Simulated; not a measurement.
# WNH3 (triplet): wB97M-V, B2PLYP, RPA-PBE over vertical spin and charge gaps, def2-SVP

How well do these functionals follow the top wave-function level for WNH3 (triplet) over vertical spin and charge gaps?

Program: an electronic-structure code, Gaussian basis. Level of theory: def2-SVP, all electrons in the functionals, frozen cores in the correlation of double hybrids and RPA. These are calculated values, not measurements.

The runs, in order: wB97M-V, B2PLYP, RPA-PBE, at charge 0, triplet; charge 0, singlet; charge 0, quintet; charge 1, doublet; charge 1, quartet.

11 further runs of the same task are left out: 3 for a known fault of the program, 2 that didn't finish, 6 set aside as unsound or not needed.

## 1. The geometry

The geometry is a PBE0/def2-TZVP stationary point (not a proven minimum). No spin-orbit coupling is included. Elements past krypton take def2 core potentials.

5 atoms, charge 0, spin multiplicity 3.

Atoms are counted from 1 here; the program's logs count them from 0.

Bond lengths: W1–N2 2.146 Å, N2–H3 1.020 Å, N2–H4 1.020 Å, N2–H5 1.020 Å. Angles: W1–N2–H3 110.6°, W1–N2–H4 110.6°, W1–N2–H5 110.6°, H3–N2–H4 108.3°, H3–N2–H5 108.3°, H4–N2–H5 108.3°.

No dispersion term is added; wB97M-V holds VV10 nonlocal correlation.

The geometry shown and the zero of energy belong to the point charge 0, triplet. The yardstick, RCCSD(T), and other wave-function levels (R restricted, U unrestricted, valence and pair active spaces) come from earlier runs.

## 2. wB97M-V, charge 0, triplet

Input file in.yaml:

```yaml
crystal:
  periodic: [false, false, false]
  atoms:
    - {symbol: W, position_ang: [-0.187350, 0.001604, 0.001551]}
    - {symbol: N, position_ang: [1.958552, -0.016768, -0.016210]}
    - {symbol: H, position_ang: [2.309990, -0.974754, -0.014182]}
    - {symbol: H, position_ang: [2.329072, 0.461883, 0.805287]}
    - {symbol: H, position_ang: [2.315310, 0.453332, -0.848665]}
basis:
  gaussian: {orbitals: def2-SVP}
magnetization: {spin_polarized: true, initial_magnetization: 2}
hamiltonian: {xc: {name: wB97M-V}}
output: {orbitals: {seedname: orbitals}}
```

Started as:

```console
> dft run in.yaml --threads 1 --pin off --events-out ev --progress --plain --max-ram 4096MiB --backend cpu
```

Standard output (excerpt; [...] marks lines left out):

```text
Functional definition: wB97M-V
  name "wB97M-V"
  cite "Mardirossian & Head-Gordon, J. Chem. Phys. 144, 214110 (2016) doi:10.1063/1.4952647"
  cite "Becke, J. Chem. Phys. 107, 8554 (1997) doi:10.1063/1.475007"
  cite "Vydrov & Van Voorhis, J. Chem. Phys. 133, 244103 (2010) doi:10.1063/1.3521275"
  # Of w^i u^j: cxij and so on, Table III.
[...]
  gx(w, u) = 1 - cx + cx01*u + cx10*w
  gss(w, u) = css00 + css04*u^4 + css10*w + css20*w^2 + css43*w^4*u^3
  gos(w, u) = cos00 + cos10*w + (cos20 + cos21*u)*w^2 + (cos60 + cos61*u)*w^6
[...]
      + integral(e_c_pw_mod_opposite_spin*gos(b97_w_opposite, b97_u_opposite)) + vv10(b, c)
668 factors; their error is unknown
166 factors; integrals over basis functions are off by at most 6.5e-4 eV
[...]
mean field -3355.27722577 eV, -123.3041637585 hartree, gradient 7.5e-6 eV, S^2 2.959492; 11 other end points of the search recorded, 0 dependent functions left out
reference -3355.27726891 eV, -123.3041653437 hartree; 13, 11 occupied and 48, 50 virtual orbitals, 668 factors
Total energy: -3355.27726891 eV, -123.3041653437 hartree
```

Run time: 2.2 min. Hardware: 1 thread of AMD EPYC 7R13, shared host; peak memory 0.35 GiB.

From the report: ⟨S²⟩ of the determinant 2.959 (pure triplet: 2.00). The determinant is far from a pure spin state, so its energy mixes those of several spin states (harmless only where they are near-degenerate, as at dissociation).

## 3. wB97M-V, charge 0, singlet

Changes to in.yaml since step 2:

```diff
@@ -10,4 +10,4 @@
   gaussian: {orbitals: def2-SVP}
-magnetization: {spin_polarized: true, initial_magnetization: 2}
+magnetization: {spin_polarized: true, initial_magnetization: 0}
 hamiltonian: {xc: {name: wB97M-V}}
-output: {orbitals: {seedname: orbitals}}
+output: {forces: true, orbitals: {seedname: orbitals}}
```

Launched as before.

Standard output (excerpt; [...] marks lines left out):

```text
Functional definition: wB97M-V
  name "wB97M-V"
  cite "Mardirossian & Head-Gordon, J. Chem. Phys. 144, 214110 (2016) doi:10.1063/1.4952647"
  cite "Becke, J. Chem. Phys. 107, 8554 (1997) doi:10.1063/1.475007"
  cite "Vydrov & Van Voorhis, J. Chem. Phys. 133, 244103 (2010) doi:10.1063/1.3521275"
  # Of w^i u^j: cxij and so on, Table III.
[...]
  gx(w, u) = 1 - cx + cx01*u + cx10*w
  gss(w, u) = css00 + css04*u^4 + css10*w + css20*w^2 + css43*w^4*u^3
  gos(w, u) = cos00 + cos10*w + (cos20 + cos21*u)*w^2 + (cos60 + cos61*u)*w^6
[...]
      + integral(e_c_pw_mod_opposite_spin*gos(b97_w_opposite, b97_u_opposite)) + vv10(b, c)
619 factors; integrals over basis functions are off by at most 1.0e-3 eV
166 factors; integrals over basis functions are off by at most 6.5e-4 eV
[...]
mean field -3354.89565295 eV, -123.2901412160 hartree, gradient 2.6e-6 eV, S^2 1.915065; 12 other end points of the search recorded, 0 dependent functions left out
[...]
reference -3354.89569640 eV, -123.2901428128 hartree; 12, 12 occupied and 49, 49 virtual orbitals, 619 factors
Total energy: -3354.89569640 eV, -123.2901428128 hartree
Atom 0 at    -0.187350     0.001604     0.001551 Å, force    -0.513557     0.006824     0.004238 eV/Å
Atom 1 at     1.958552    -0.016768    -0.016210 Å, force    -0.070300    -0.071402     0.000954 eV/Å
Atom 2 at     2.309990    -0.974754    -0.014182 Å, force     0.179503    -0.129458    -0.000824 eV/Å
Atom 3 at     2.329072     0.461883     0.805287 Å, force     0.203603     0.097904     0.169123 eV/Å
Atom 4 at     2.315310     0.453332    -0.848665 Å, force     0.200752     0.096133    -0.173491 eV/Å
Dipole moment:     0.979071    -0.018854    -0.008049 e Å
```

Wall time 3 min (1 thread of AMD EPYC 7R13, shared host); peak memory 0.35 GiB.

From the report: ⟨S²⟩ of the determinant 1.915 (pure singlet: 0.00). The determinant is far from a pure spin state, so its energy mixes those of several spin states (harmless only where they are near-degenerate, as at dissociation).

From charge 0, triplet: +36.8 kJ/mol.

## 4. wB97M-V, charge 0, quintet

Changes to in.yaml since step 3:

```diff
@@ -10,3 +10,3 @@
   gaussian: {orbitals: def2-SVP}
-magnetization: {spin_polarized: true, initial_magnetization: 0}
+magnetization: {spin_polarized: true, initial_magnetization: 4}
 hamiltonian: {xc: {name: wB97M-V}}
```

Same command.

Standard output (excerpt; [...] marks lines left out):

```text
Functional definition: wB97M-V
  name "wB97M-V"
  cite "Mardirossian & Head-Gordon, J. Chem. Phys. 144, 214110 (2016) doi:10.1063/1.4952647"
  cite "Becke, J. Chem. Phys. 107, 8554 (1997) doi:10.1063/1.475007"
  cite "Vydrov & Van Voorhis, J. Chem. Phys. 133, 244103 (2010) doi:10.1063/1.3521275"
  # Of w^i u^j: cxij and so on, Table III.
[...]
  gx(w, u) = 1 - cx + cx01*u + cx10*w
  gss(w, u) = css00 + css04*u^4 + css10*w + css20*w^2 + css43*w^4*u^3
  gos(w, u) = cos00 + cos10*w + (cos20 + cos21*u)*w^2 + (cos60 + cos61*u)*w^6
[...]
      + integral(e_c_pw_mod_opposite_spin*gos(b97_w_opposite, b97_u_opposite)) + vv10(b, c)
619 factors; integrals over basis functions are off by at most 1.0e-3 eV
166 factors; integrals over basis functions are off by at most 6.5e-4 eV
[...]
mean field -3356.41379562 eV, -123.3459319299 hartree, gradient 8.3e-6 eV, S^2 6.070595; 4 other end points of the search recorded, 0 dependent functions left out
[...]
reference -3356.41383819 eV, -123.3459334944 hartree; 14, 10 occupied and 47, 51 virtual orbitals, 619 factors
Total energy: -3356.41383819 eV, -123.3459334944 hartree
Atom 0 at    -0.187350     0.001604     0.001551 Å, force    -0.560246     0.004809     0.004637 eV/Å
Atom 1 at     1.958552    -0.016768    -0.016210 Å, force     0.062960    -0.000512    -0.000521 eV/Å
Atom 2 at     2.309990    -0.974754    -0.014182 Å, force     0.164117    -0.197976    -0.000342 eV/Å
Atom 3 at     2.329072     0.461883     0.805287 Å, force     0.168001     0.097719     0.168302 eV/Å
Atom 4 at     2.315310     0.453332    -0.848665 Å, force     0.165168     0.095960    -0.172075 eV/Å
Dipole moment:     1.019903    -0.008727    -0.008442 e Å
```

Wall time 16 s (1 thread of AMD EPYC 7R13, shared host); peak memory 0.32 GiB.

From the report: ⟨S²⟩ of the determinant 6.071 (pure quintet: 6.00).

From charge 0, triplet: -109.7 kJ/mol.

## 5. wB97M-V, charge 1, doublet

Changes to in.yaml since step 4:

```diff
@@ -10,3 +10,4 @@
   gaussian: {orbitals: def2-SVP}
-magnetization: {spin_polarized: true, initial_magnetization: 4}
+total_charge: 1
+magnetization: {spin_polarized: true, initial_magnetization: 1}
 hamiltonian: {xc: {name: wB97M-V}}
```

Launched as before.

Standard output (excerpt; [...] marks lines left out):

```text
Functional definition: wB97M-V
  name "wB97M-V"
  cite "Mardirossian & Head-Gordon, J. Chem. Phys. 144, 214110 (2016) doi:10.1063/1.4952647"
  cite "Becke, J. Chem. Phys. 107, 8554 (1997) doi:10.1063/1.475007"
  cite "Vydrov & Van Voorhis, J. Chem. Phys. 133, 244103 (2010) doi:10.1063/1.3521275"
  # Of w^i u^j: cxij and so on, Table III.
[...]
  gx(w, u) = 1 - cx + cx01*u + cx10*w
  gss(w, u) = css00 + css04*u^4 + css10*w + css20*w^2 + css43*w^4*u^3
  gos(w, u) = cos00 + cos10*w + (cos20 + cos21*u)*w^2 + (cos60 + cos61*u)*w^6
[...]
      + integral(e_c_pw_mod_opposite_spin*gos(b97_w_opposite, b97_u_opposite)) + vv10(b, c)
619 factors; integrals over basis functions are off by at most 1.0e-3 eV
166 factors; integrals over basis functions are off by at most 6.5e-4 eV
[...]
mean field -3349.18004599 eV, -123.0800965344 hartree, gradient 2.8e-10 eV, S^2 2.480580; 9 other end points of the search recorded, 0 dependent functions left out
[...]
reference -3349.18009207 eV, -123.0800982279 hartree; 12, 11 occupied and 49, 50 virtual orbitals, 619 factors
Total energy: -3349.18009207 eV, -123.0800982279 hartree
Atom 0 at    -0.187350     0.001604     0.001551 Å, force    -0.121438    -0.000402     0.001013 eV/Å
Atom 1 at     1.958552    -0.016768    -0.016210 Å, force    -0.866714     0.000198     0.007211 eV/Å
Atom 2 at     2.309990    -0.974754    -0.014182 Å, force     0.323254    -0.210588    -0.001601 eV/Å
Atom 3 at     2.329072     0.461883     0.805287 Å, force     0.334026     0.106376     0.186202 eV/Å
Atom 4 at     2.315310     0.453332    -0.848665 Å, force     0.330872     0.104417    -0.192825 eV/Å
Dipole moment:     0.808561    -0.007792    -0.006688 e Å
```

Wall time 6.3 min (1 thread of AMD EPYC 7R13, shared host); peak memory 0.34 GiB.

From the report: ⟨S²⟩ of the determinant 2.481 (pure doublet: 0.75). The determinant is far from a pure spin state, so its energy mixes those of several spin states (harmless only where they are near-degenerate, as at dissociation).

From charge 0, triplet: +588.3 kJ/mol.

## 6. wB97M-V, charge 1, quartet

Changes to in.yaml since step 5:

```diff
@@ -11,3 +11,3 @@
 total_charge: 1
-magnetization: {spin_polarized: true, initial_magnetization: 1}
+magnetization: {spin_polarized: true, initial_magnetization: 3}
 hamiltonian: {xc: {name: wB97M-V}}
```

The command is unchanged.

Standard output (excerpt; [...] marks lines left out):

```text
Functional definition: wB97M-V
  name "wB97M-V"
  cite "Mardirossian & Head-Gordon, J. Chem. Phys. 144, 214110 (2016) doi:10.1063/1.4952647"
  cite "Becke, J. Chem. Phys. 107, 8554 (1997) doi:10.1063/1.475007"
  cite "Vydrov & Van Voorhis, J. Chem. Phys. 133, 244103 (2010) doi:10.1063/1.3521275"
  # Of w^i u^j: cxij and so on, Table III.
[...]
  gx(w, u) = 1 - cx + cx01*u + cx10*w
  gss(w, u) = css00 + css04*u^4 + css10*w + css20*w^2 + css43*w^4*u^3
  gos(w, u) = cos00 + cos10*w + (cos20 + cos21*u)*w^2 + (cos60 + cos61*u)*w^6
[...]
      + integral(e_c_pw_mod_opposite_spin*gos(b97_w_opposite, b97_u_opposite)) + vv10(b, c)
619 factors; integrals over basis functions are off by at most 1.0e-3 eV
166 factors; integrals over basis functions are off by at most 6.5e-4 eV
[...]
mean field -3349.81073021 eV, -123.1032737519 hartree, gradient 2.7e-10 eV, S^2 4.402445; 8 other end points of the search recorded, 0 dependent functions left out
[...]
reference -3349.81077631 eV, -123.1032754462 hartree; 13, 10 occupied and 48, 51 virtual orbitals, 619 factors
Total energy: -3349.81077631 eV, -123.1032754462 hartree
Atom 0 at    -0.187350     0.001604     0.001551 Å, force    -0.123416     0.003882     0.001007 eV/Å
Atom 1 at     1.958552    -0.016768    -0.016210 Å, force    -0.831000     0.008708     0.006870 eV/Å
Atom 2 at     2.309990    -0.974754    -0.014182 Å, force     0.321650    -0.219041    -0.001544 eV/Å
Atom 3 at     2.329072     0.461883     0.805287 Å, force     0.317955     0.104203     0.185825 eV/Å
Atom 4 at     2.315310     0.453332    -0.848665 Å, force     0.314810     0.102248    -0.192158 eV/Å
Dipole moment:     0.798875    -0.006724    -0.006613 e Å
```

Wall time 4.2 min (1 thread of AMD EPYC 7R13, shared host); peak memory 0.33 GiB.

From the report: ⟨S²⟩ of the determinant 4.402 (pure quartet: 3.75). The determinant is far from a pure spin state, so its energy mixes those of several spin states (harmless only where they are near-degenerate, as at dissociation).

From charge 0, triplet: +527.4 kJ/mol.

## 7. B2PLYP, charge 0, triplet

Changes to in.yaml since step 6:

```diff
@@ -10,5 +10,4 @@
   gaussian: {orbitals: def2-SVP}
-total_charge: 1
-magnetization: {spin_polarized: true, initial_magnetization: 3}
-hamiltonian: {xc: {name: wB97M-V}}
-output: {forces: true, orbitals: {seedname: orbitals}}
+magnetization: {spin_polarized: true, initial_magnetization: 2}
+hamiltonian: {xc: {name: B2PLYP}}
+correlation: {electrons: outside_noble_gas}
```

The command is unchanged.

Standard output (excerpt; [...] marks lines left out):

```text
Functional definition: B2PLYP
  name "B2PLYP"
  cite "Grimme, J. Chem. Phys. 124, 034108 (2006) doi:10.1063/1.2148954"
  cite "Becke, Phys. Rev. A 38, 3098 (1988) doi:10.1103/PhysRevA.38.3098"
  cite "Lee, Yang & Parr, Phys. Rev. B 37, 785 (1988) doi:10.1103/PhysRevB.37.785"
[...]
619 factors; integrals over basis functions are off by at most 1.0e-3 eV
[...]
mean field -3348.83287506 eV, -123.0673382379 hartree, gradient 2.2e-10 eV, S^2 3.003173; 13 other end points of the search recorded, 0 dependent functions left out
5 core orbitals not correlated: weight in the atoms' cores, before any rotation towards them, 0.999 or more for the frozen orbitals, at most 0.001 for the correlated occupied ones
reference -3348.83300219 eV, -123.0673429099 hartree; 8, 6 occupied and 48, 50 virtual orbitals, 619 factors
second order -9.51303108 eV of doubles, -0.00000000 eV of singles
Total energy: -3351.40152058 eV, -123.1617342197 hartree
```

Run time: 83 s. Hardware: 1 thread of AMD EPYC 7R13, shared host.

From the report: ⟨S²⟩ of the determinant 3.003 (pure triplet: 2.00). The determinant is far from a pure spin state, so its energy mixes those of several spin states (harmless only where they are near-degenerate, as at dissociation).

## 8. B2PLYP, charge 0, singlet

Changes to in.yaml since step 7:

```diff
@@ -10,3 +10,3 @@
   gaussian: {orbitals: def2-SVP}
-magnetization: {spin_polarized: true, initial_magnetization: 2}
+magnetization: {spin_polarized: true, initial_magnetization: 0}
 hamiltonian: {xc: {name: B2PLYP}}
```

Launched as before.

Standard output (excerpt; [...] marks lines left out):

```text
Functional definition: B2PLYP
  name "B2PLYP"
  cite "Grimme, J. Chem. Phys. 124, 034108 (2006) doi:10.1063/1.2148954"
  cite "Becke, Phys. Rev. A 38, 3098 (1988) doi:10.1103/PhysRevA.38.3098"
  cite "Lee, Yang & Parr, Phys. Rev. B 37, 785 (1988) doi:10.1103/PhysRevB.37.785"
[...]
619 factors; integrals over basis functions are off by at most 1.0e-3 eV
[...]
mean field -3348.55479909 eV, -123.0571191347 hartree, gradient 2.9e-6 eV, S^2 1.956777; 13 other end points of the search recorded, 0 dependent functions left out
5 core orbitals not correlated: weight in the atoms' cores, before any rotation towards them, 0.998 or more for the frozen orbitals, at most 0.001 for the correlated occupied ones
reference -3348.55492610 eV, -123.0571238020 hartree; 7, 7 occupied and 49, 49 virtual orbitals, 619 factors
second order -9.57874322 eV of doubles, -0.00000000 eV of singles
Total energy: -3351.14118677 eV, -123.1521671286 hartree
```

Run time: 36 s. Hardware: 1 thread of AMD EPYC 7R13, shared host.

From the report: ⟨S²⟩ of the determinant 1.957 (pure singlet: 0.00). The determinant is far from a pure spin state, so its energy mixes those of several spin states (harmless only where they are near-degenerate, as at dissociation).

From charge 0, triplet: +25.1 kJ/mol.

## 9. B2PLYP, charge 0, quintet

Changes to in.yaml since step 8:

```diff
@@ -10,3 +10,3 @@
   gaussian: {orbitals: def2-SVP}
-magnetization: {spin_polarized: true, initial_magnetization: 0}
+magnetization: {spin_polarized: true, initial_magnetization: 4}
 hamiltonian: {xc: {name: B2PLYP}}
```

The command is unchanged.

Standard output (excerpt; [...] marks lines left out):

```text
Functional definition: B2PLYP
  name "B2PLYP"
  cite "Grimme, J. Chem. Phys. 124, 034108 (2006) doi:10.1063/1.2148954"
  cite "Becke, Phys. Rev. A 38, 3098 (1988) doi:10.1103/PhysRevA.38.3098"
  cite "Lee, Yang & Parr, Phys. Rev. B 37, 785 (1988) doi:10.1103/PhysRevB.37.785"
[...]
619 factors; integrals over basis functions are off by at most 1.0e-3 eV
[...]
mean field -3349.90015536 eV, -123.1065600656 hartree, gradient 3.5e-6 eV, S^2 6.083215; 4 other end points of the search recorded, 0 dependent functions left out
5 core orbitals not correlated: weight in the atoms' cores, before any rotation towards them, 0.998 or more for the frozen orbitals, at most 0.001 for the correlated occupied ones
reference -3349.90028173 eV, -123.1065647098 hartree; 9, 5 occupied and 47, 51 virtual orbitals, 619 factors
second order -9.18239916 eV of doubles, -0.00000000 eV of singles
Total energy: -3352.37952951 eV, -123.1976753849 hartree
```

Run time: 3.1 s. Hardware: 1 thread of AMD EPYC 7R13, shared host.

From the report: ⟨S²⟩ of the determinant 6.083 (pure quintet: 6.00).

From charge 0, triplet: -94.4 kJ/mol.

## 10. B2PLYP, charge 1, doublet

Changes to in.yaml since step 9:

```diff
@@ -10,3 +10,4 @@
   gaussian: {orbitals: def2-SVP}
-magnetization: {spin_polarized: true, initial_magnetization: 4}
+total_charge: 1
+magnetization: {spin_polarized: true, initial_magnetization: 1}
 hamiltonian: {xc: {name: B2PLYP}}
```

Same command.

Standard output (excerpt; [...] marks lines left out):

```text
Functional definition: B2PLYP
  name "B2PLYP"
  cite "Grimme, J. Chem. Phys. 124, 034108 (2006) doi:10.1063/1.2148954"
  cite "Becke, Phys. Rev. A 38, 3098 (1988) doi:10.1103/PhysRevA.38.3098"
  cite "Lee, Yang & Parr, Phys. Rev. B 37, 785 (1988) doi:10.1103/PhysRevB.37.785"
[...]
619 factors; integrals over basis functions are off by at most 1.0e-3 eV
[...]
mean field -3343.07339559 eV, -122.8556812713 hartree, gradient 1.0e-6 eV, S^2 2.620717; 20 other end points of the search recorded, 0 dependent functions left out
5 core orbitals not correlated: weight in the atoms' cores, before any rotation towards them, 0.999 or more for the frozen orbitals, at most 0.001 for the correlated occupied ones
reference -3343.07352329 eV, -122.8556859644 hartree; 7, 6 occupied and 49, 50 virtual orbitals, 619 factors
second order -8.42361879 eV of doubles, -0.00000000 eV of singles
Total energy: -3345.34790037 eV, -122.9392677802 hartree
```

Run time: 95 s. Hardware: 1 thread of AMD EPYC 7R13, shared host.

From the report: ⟨S²⟩ of the determinant 2.621 (pure doublet: 0.75). The determinant is far from a pure spin state, so its energy mixes those of several spin states (harmless only where they are near-degenerate, as at dissociation).

From charge 0, triplet: +584.1 kJ/mol.

## 11. B2PLYP, charge 1, quartet

Changes to in.yaml since step 10:

```diff
@@ -11,3 +11,3 @@
 total_charge: 1
-magnetization: {spin_polarized: true, initial_magnetization: 1}
+magnetization: {spin_polarized: true, initial_magnetization: 3}
 hamiltonian: {xc: {name: B2PLYP}}
```

Same command.

Standard output (excerpt; [...] marks lines left out):

```text
Functional definition: B2PLYP
  name "B2PLYP"
  cite "Grimme, J. Chem. Phys. 124, 034108 (2006) doi:10.1063/1.2148954"
  cite "Becke, Phys. Rev. A 38, 3098 (1988) doi:10.1103/PhysRevA.38.3098"
  cite "Lee, Yang & Parr, Phys. Rev. B 37, 785 (1988) doi:10.1103/PhysRevB.37.785"
[...]
619 factors; integrals over basis functions are off by at most 1.0e-3 eV
[...]
mean field -3343.67588017 eV, -122.8778221714 hartree, gradient 9.4e-10 eV, S^2 4.568814; 10 other end points of the search recorded, 0 dependent functions left out
5 core orbitals not correlated: weight in the atoms' cores, before any rotation towards them, 0.999 or more for the frozen orbitals, at most 0.001 for the correlated occupied ones
reference -3343.67600860 eV, -122.8778268912 hartree; 8, 5 occupied and 48, 51 virtual orbitals, 619 factors
second order -8.31826730 eV of doubles, -0.00000000 eV of singles
Total energy: -3345.92194077 eV, -122.9603633761 hartree
```

Run time: 41 s. Hardware: 1 thread of AMD EPYC 7R13, shared host.

From the report: ⟨S²⟩ of the determinant 4.569 (pure quartet: 3.75). The determinant is far from a pure spin state, so its energy mixes those of several spin states (harmless only where they are near-degenerate, as at dissociation).

From charge 0, triplet: +528.7 kJ/mol.

## 12. RPA-PBE, charge 0, triplet

Changes to in.yaml since step 11:

```diff
@@ -10,5 +10,4 @@
   gaussian: {orbitals: def2-SVP}
-total_charge: 1
-magnetization: {spin_polarized: true, initial_magnetization: 3}
-hamiltonian: {xc: {name: B2PLYP}}
-correlation: {electrons: outside_noble_gas}
+magnetization: {spin_polarized: true, initial_magnetization: 2}
+hamiltonian: {xc: {name: PBE}}
+correlation: {method: rpa, electrons: outside_noble_gas}
```

Same command.

Standard output (excerpt; [...] marks lines left out):

```text
Functional definition: PBE
  name "PBE"
  cite "Perdew, Burke & Ernzerhof, Phys. Rev. Lett. 77, 3865 (1996) doi:10.1103/PhysRevLett.77.3865"
  parent pbe
[...]
619 factors; integrals over basis functions are off by at most 1.0e-3 eV
[...]
mean field -3357.70667783 eV, -123.3934444748 hartree, gradient 6.0e-6 eV, S^2 2.984313; 19 other end points of the search recorded, 0 dependent functions left out
5 core orbitals not correlated: weight in the atoms' cores, before any rotation towards them, 0.999 or more for the frozen orbitals, at most 0.000 for the correlated occupied ones
reference -3330.58788363 eV, -122.3968471697 hartree; 8, 6 occupied and 48, 50 virtual orbitals, 619 factors
Total energy: -3344.08348315 eV, -122.8928013046 hartree
```

Wall time 54 s (1 thread of AMD EPYC 7R13, shared host).

From the report: ⟨S²⟩ of the determinant 2.984 (pure triplet: 2.00). The determinant is far from a pure spin state, so its energy mixes those of several spin states (harmless only where they are near-degenerate, as at dissociation).

(Part 1 of 2 ends here.)
